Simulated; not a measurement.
# H2BrO (doublet): correlated methods under varied settings at distance O1–H3 along a hydrogen transfer = 1.099 Å

Aim: run H2BrO (doublet) at one geometry under a spread of methods and options, and see what each costs and gives.

Method: the settings change from run to run; program: unnamed code, Gaussian basis.

6 further runs of the same task are left out: 6 that didn't finish.

### Step 1. The geometry

The geometry derives from fragments relaxed apart (PBE0/def2-TZVP) and kept rigid, so it is no stationary point. A hydrogen atom is moved between rigid fragments. No spin-orbit coupling is included. The filled d shell of Br may be among the frozen orbitals whatever the setting's name suggests; the logs give the count.

4 atoms, charge 0, spin multiplicity 2.

Atoms are counted from 1 here; the program's logs count them from 0.

Bond lengths: O1–H2 0.960 Å, O1–H3 1.099 Å, H3–Br4 1.716 Å. Angles: H2–O1–H3 105.1°, O1–H3–Br4 180.0°.

### Step 2. MP2 on UHF/6-31G

File in.yaml:

```yaml
crystal:
  periodic: [false, false, false]
  atoms:
    - {symbol: O, position_ang: [-0.916173, -0.231644, 0.000000]}
    - {symbol: H, position_ang: [-1.165482, 0.694932, 0.000000]}
    - {symbol: H, position_ang: [0.182827, -0.231644, 0.000000]}
    - {symbol: Br, position_ang: [1.898827, -0.231644, 0.000000]}
basis:
  gaussian: {orbitals: 6-31G}
magnetization: {spin_polarized: true, initial_magnetization: 1}
hamiltonian: {pseudopotentials: {relativity: scalar}}
correlation: {method: mp2, electrons: valence}
```

Started as:

```sh
dft run in.yaml --threads 1 --pin off --events-out ev --progress --plain --max-ram 2393MiB
```

What it wrote:

```text
Functional definition: HF
  name "HF"
  cite "Fock, Z. Phys. 61, 126 (1930) doi:10.1007/BF01340294"
  parent pbe
  exchange = exact_x
  correlation = 0
401 factors; integrals over basis functions are off by at most 3.3e-4 eV
mean field evaluation 1: about -72736.3985 eV, gradient 2.5e1 eV
mean field evaluation 2: about -72736.4281 eV, gradient 2.5e1 eV
mean field evaluation 4: about -72738.8841 eV, gradient 1.8e0 eV
mean field evaluation 8: about -72738.9475 eV, gradient 3.5e-1 eV
mean field evaluation 16: about -72738.9510 eV, gradient 2.3e-6 eV
mean field evaluation 32: about -72739.1756 eV, gradient 1.4e0 eV
mean field evaluation 64: about -72739.2020 eV, gradient 1.6e-6 eV
mean field evaluation 96: about -72738.9458 eV, gradient 7.2e-1 eV
mean field evaluation 128: about -72739.2001 eV, gradient 1.7e-1 eV
mean field evaluation 160: about -72738.9510 eV, gradient 1.8e-3 eV
mean field -72739.20199321 eV, -2673.1163688487 hartree, gradient 5.6e-6 eV, S^2 0.785841; 12 other end points of the search recorded, 0 dependent functions left out
10 core orbitals not correlated: weight in the atoms' cores, before any rotation towards them, 0.999 or more for the frozen orbitals, at most 0.000 for the correlated occupied ones
reference -72739.20199321 eV, -2673.1163688487 hartree; 13, 12 occupied and 19, 20 virtual orbitals, 401 factors
second order -8.06569019 eV of doubles, -0.00000000 eV of singles
Total energy: -72747.26768340 eV, -2673.4127774959 hartree
Relativity: scalar
```

It took 2.2 s on 1 thread of Arm Neoverse V2, shared host.

From the report: ⟨S²⟩ of the determinant 0.786 (pure doublet: 0.75).

### Step 3. HF/cc-pVDZ

File in.yaml:

```yaml
crystal:
  periodic: [false, false, false]
  atoms:
    - {symbol: O, position_ang: [-0.916173, -0.231644, 0.000000]}
    - {symbol: H, position_ang: [-1.165482, 0.694932, 0.000000]}
    - {symbol: H, position_ang: [0.182827, -0.231644, 0.000000]}
    - {symbol: Br, position_ang: [1.898827, -0.231644, 0.000000]}
basis:
  gaussian: {orbitals: cc-pVDZ}
magnetization: {spin_polarized: false, initial_magnetization: 1}
hamiltonian: {xc: hf}
output: {orbitals: {seedname: orbitals}}
```

Launched as before.

What it wrote:

```text
Functional definition: HF
  name "HF"
  cite "Fock, Z. Phys. 61, 126 (1930) doi:10.1007/BF01340294"
  parent pbe
  exchange = exact_x
  correlation = 0
533 factors; integrals over basis functions are off by at most 1.5e-3 eV
mean field evaluation 1: about -72062.2671 eV, gradient 3.6e1 eV
mean field evaluation 2: about -72062.2678 eV, gradient 3.6e1 eV
mean field evaluation 4: about -72064.0474 eV, gradient 1.9e1 eV
mean field evaluation 8: about -72064.8848 eV, gradient 8.8e-2 eV
mean field evaluation 16: about -72064.8864 eV, gradient 5.1e-1 eV
mean field evaluation 32: about -72064.9801 eV, gradient 9.7e-6 eV
mean field evaluation 64: about -72064.8219 eV, gradient 3.6e0 eV
mean field evaluation 96: about -72064.8505 eV, gradient 6.2e-2 eV
mean field evaluation 128: about -72064.8878 eV, gradient 3.9e-1 eV
mean field -72064.98010961 eV, -2648.3391716303 hartree, gradient 3.8e-6 eV, S^2 0.750000; 4 other end points of the search recorded, 0 dependent functions left out
reference -72064.98010961 eV, -2648.3391716303 hartree; 23, 22 occupied and 28, 29 virtual orbitals, 533 factors
Total energy: -72064.98010961 eV, -2648.3391716303 hartree
```

Run time: 1.6 s. Hardware: 1 thread of Arm Neoverse V2, shared host.

### Step 4. NEVPT4(SD)(5,3)/6-31G

in.yaml: that of step 3 with these lines changed.

```diff
@@ -8,5 +8,4 @@
 basis:
-  gaussian: {orbitals: cc-pVDZ}
+  gaussian: {orbitals: 6-31G}
 magnetization: {spin_polarized: false, initial_magnetization: 1}
-hamiltonian: {xc: hf}
-output: {orbitals: {seedname: orbitals}}
+correlation: {method: fic_nevpt4_sd, electrons: outside_noble_gas, active_space: {window: {electrons: 5, orbitals: 3}}}
```

The command is unchanged.

What it wrote:

```text
Functional definition: HF
  name "HF"
  cite "Fock, Z. Phys. 61, 126 (1930) doi:10.1007/BF01340294"
  parent pbe
  exchange = exact_x
  correlation = 0
398 factors; integrals over basis functions are off by at most 7.2e-4 eV
mean field evaluation 1: about -72052.2514 eV, gradient 3.5e1 eV
mean field evaluation 2: about -72052.2759 eV, gradient 3.5e1 eV
mean field evaluation 4: about -72054.0047 eV, gradient 1.9e1 eV
mean field evaluation 8: about -72054.8337 eV, gradient 3.6e-1 eV
mean field evaluation 16: about -72054.8367 eV, gradient 1.6e-6 eV
mean field evaluation 32: about -72054.9244 eV, gradient 4.5e-4 eV
mean field evaluation 64: about -72054.8359 eV, gradient 4.6e-1 eV
mean field evaluation 96: about -72054.9230 eV, gradient 8.6e-2 eV
mean field evaluation 128: about -72054.9237 eV, gradient 8.9e-2 eV
mean field -72054.92441817 eV, -2647.9696317858 hartree, gradient 4.0e-6 eV, S^2 0.750000; 12 other end points of the search recorded, 0 dependent functions left out
reference -72054.92441817 eV, -2647.9696317858 hartree; 23, 22 occupied and 19, 20 virtual orbitals, 398 factors
state -72054.92441817 eV, -2647.9696317858 hartree
state -72054.92441817 eV, -2647.9696317858 hartree; corrected -72059.84418454 eV, -2648.1504298650 hartree
state -72054.25692497 eV, -2647.9451018631 hartree
state -72054.25692497 eV, -2647.9451018631 hartree; corrected -72058.43805997 eV, -2648.0987557402 hartree
state -72054.92441817 eV, -2647.9696317858 hartree; corrected -72059.84418454 eV, -2648.1504298650 hartree
WARN: 2 active orbitals are nearly empty or full. The corrections depend on them more than the energy does, and are more stable in an active space without them
Total energy: -72059.84418454 eV, -2648.1504298650 hartree
```

Run time: 4.1 s. Hardware: 1 thread of Arm Neoverse V2, shared host.

From the report: 2 determinants; active occupations 2.00, 2.00, 1.00. The report marks this result as in doubt.

### Step 5. BCCD on ROHF/cc-pVDZ

in.yaml: that of step 4 with these lines changed.

```diff
@@ -8,4 +8,5 @@
 basis:
-  gaussian: {orbitals: 6-31G}
+  gaussian: {orbitals: cc-pVDZ}
 magnetization: {spin_polarized: false, initial_magnetization: 1}
-correlation: {method: fic_nevpt4_sd, electrons: outside_noble_gas, active_space: {window: {electrons: 5, orbitals: 3}}}
+correlation: {method: bccd, electrons: outside_noble_gas}
+output: {forces: true}
```

The command is unchanged.

What it wrote:

```text
Functional definition: HF
  name "HF"
  cite "Fock, Z. Phys. 61, 126 (1930) doi:10.1007/BF01340294"
  parent pbe
  exchange = exact_x
  correlation = 0
533 factors; integrals over basis functions are off by at most 1.5e-3 eV
mean field evaluation 1: about -72062.2671 eV, gradient 3.6e1 eV
mean field evaluation 2: about -72062.2678 eV, gradient 3.6e1 eV
mean field evaluation 4: about -72064.0474 eV, gradient 1.9e1 eV
mean field evaluation 8: about -72064.8848 eV, gradient 8.8e-2 eV
mean field evaluation 16: about -72064.8864 eV, gradient 5.1e-1 eV
mean field evaluation 32: about -72064.5973 eV, gradient 1.1e1 eV
mean field evaluation 64: about -72064.9801 eV, gradient 6.9e-3 eV
mean field evaluation 96: about -72064.8505 eV, gradient 1.6e-1 eV
mean field evaluation 128: about -72064.8237 eV, gradient 3.7e0 eV
mean field evaluation 160: about -72060.7804 eV, gradient 4.1e0 eV
mean field evaluation 192: about -72064.8507 eV, gradient 1.8e-1 eV
mean field evaluation 224: about -72060.7511 eV, gradient 1.3e-2 eV
mean field evaluation 256: about -72064.8819 eV, gradient 2.9e0 eV
mean field evaluation 288: about -72064.8492 eV, gradient 1.9e-2 eV
mean field -72064.98010961 eV, -2648.3391716303 hartree, gradient 2.4e-6 eV, S^2 0.750000; 15 other end points of the search recorded, 0 dependent functions left out
mean field evaluation 320: about -72064.9822 eV, gradient 2.4e-1 eV
mean field evaluation 352: about -72064.9298 eV, gradient 1.6e0 eV
mean field evaluation 384: about -72065.1072 eV, gradient 3.3e0 eV
determinant -72064.98010961 eV, -2648.3391716303 hartree, with singles and doubles -72074.25116800 eV, -2648.6798767419 hartree
determinant -72064.88468230 eV, -2648.3356647412 hartree, with singles and doubles -72073.95755020 eV, -2648.6690864867 hartree
determinant -72064.85053703 eV, -2648.3344099258 hartree, with singles and doubles -72073.89101720 eV, -2648.6666414440 hartree
determinant -72064.40565833 eV, -2648.3180609351 hartree, with singles and doubles -72072.88852206 eV, -2648.6298004274 hartree
determinant -72064.98010961 eV, -2648.3391716303 hartree, with singles and doubles -72074.25171504 eV, -2648.6798968454 hartree
determinant -72064.88468230 eV, -2648.3356647412 hartree, with singles and doubles -72073.96722754 eV, -2648.6694421224 hartree
determinant -72064.85053703 eV, -2648.3344099258 hartree, with singles and doubles -72073.89092659 eV, -2648.6666381143 hartree
15 core orbitals not correlated: weight in the atoms' cores, before any rotation towards them, 1.000 or more for the frozen orbitals, at most 0.000 for the correlated occupied ones
reference -72064.98010961 eV, -2648.3391716303 hartree; 8, 7 occupied and 28, 29 virtual orbitals, 533 factors
second order -8.58390730 eV of doubles, -0.10418953 eV of singles
cycle   1  -9.26752652 eV  change    4.1e-3 eV  update   1.0e-2
cycle   2  -9.26935459 eV  change   -1.8e-3 eV  update   4.4e-3
cycle   3  -9.26738597 eV  change    2.0e-3 eV  update   2.3e-3
cycle   4  -9.26584416 eV  change    1.5e-3 eV  update   1.2e-3
cycle   5  -9.26622703 eV  change   -3.8e-4 eV  update   5.9e-4
cycle   6  -9.26618178 eV  change    4.5e-5 eV  update   3.1e-4
cycle   7  -9.26607293 eV  change    1.1e-4 eV  update   1.4e-4
cycle   8  -9.26607919 eV  change   -6.3e-6 eV  update   5.8e-5
cycle   9  -9.26607693 eV  change    2.3e-6 eV  update   2.8e-5
cycle  10  -9.26607096 eV  change    6.0e-6 eV  update   2.0e-5
cycle  11  -9.26607220 eV  change   -1.2e-6 eV  update   1.7e-5
cycle  12  -9.26606720 eV  change    5.0e-6 eV  update   1.6e-5
cycle  13  -9.26606615 eV  change    1.1e-6 eV  update   1.3e-5
cycle  14  -9.26606976 eV  change   -3.6e-6 eV  update   7.0e-6
cycle  15  -9.26607226 eV  change   -2.5e-6 eV  update   2.7e-6
cycle  16  -9.26607304 eV  change   -7.9e-7 eV  update   1.1e-6
cycle  17  -9.26607318 eV  change   -1.4e-7 eV  update   5.7e-7
cycle  18  -9.26607337 eV  change   -1.9e-7 eV  update   3.0e-7
cycle  19  -9.26607343 eV  change   -5.4e-8 eV  update   1.0e-7
the calculation of the forces begins
Total energy: -72074.24618304 eV, -2648.6796935481 hartree
Atom 0 at    -0.916173    -0.231644     0.000000 Å, force     2.149733    -0.799180     0.000000 eV/Å
Atom 1 at    -1.165482     0.694932     0.000000 Å, force     0.217340     0.643384     0.000000 eV/Å
Atom 2 at     0.182827    -0.231644     0.000000 Å, force    -3.646691     0.044744     0.000000 eV/Å
Atom 3 at     1.898827    -0.231644     0.000000 Å, force     1.279618     0.111051    -0.000000 eV/Å
Dipole moment:     0.072627     0.313912     0.000000 e Å
```

Run time: 15 s. Hardware: 1 thread of Arm Neoverse V2, shared host.

From the report: correlation -9.2661 eV; largest double amplitude 0.05.

(Part 1 of 2 ends here.)
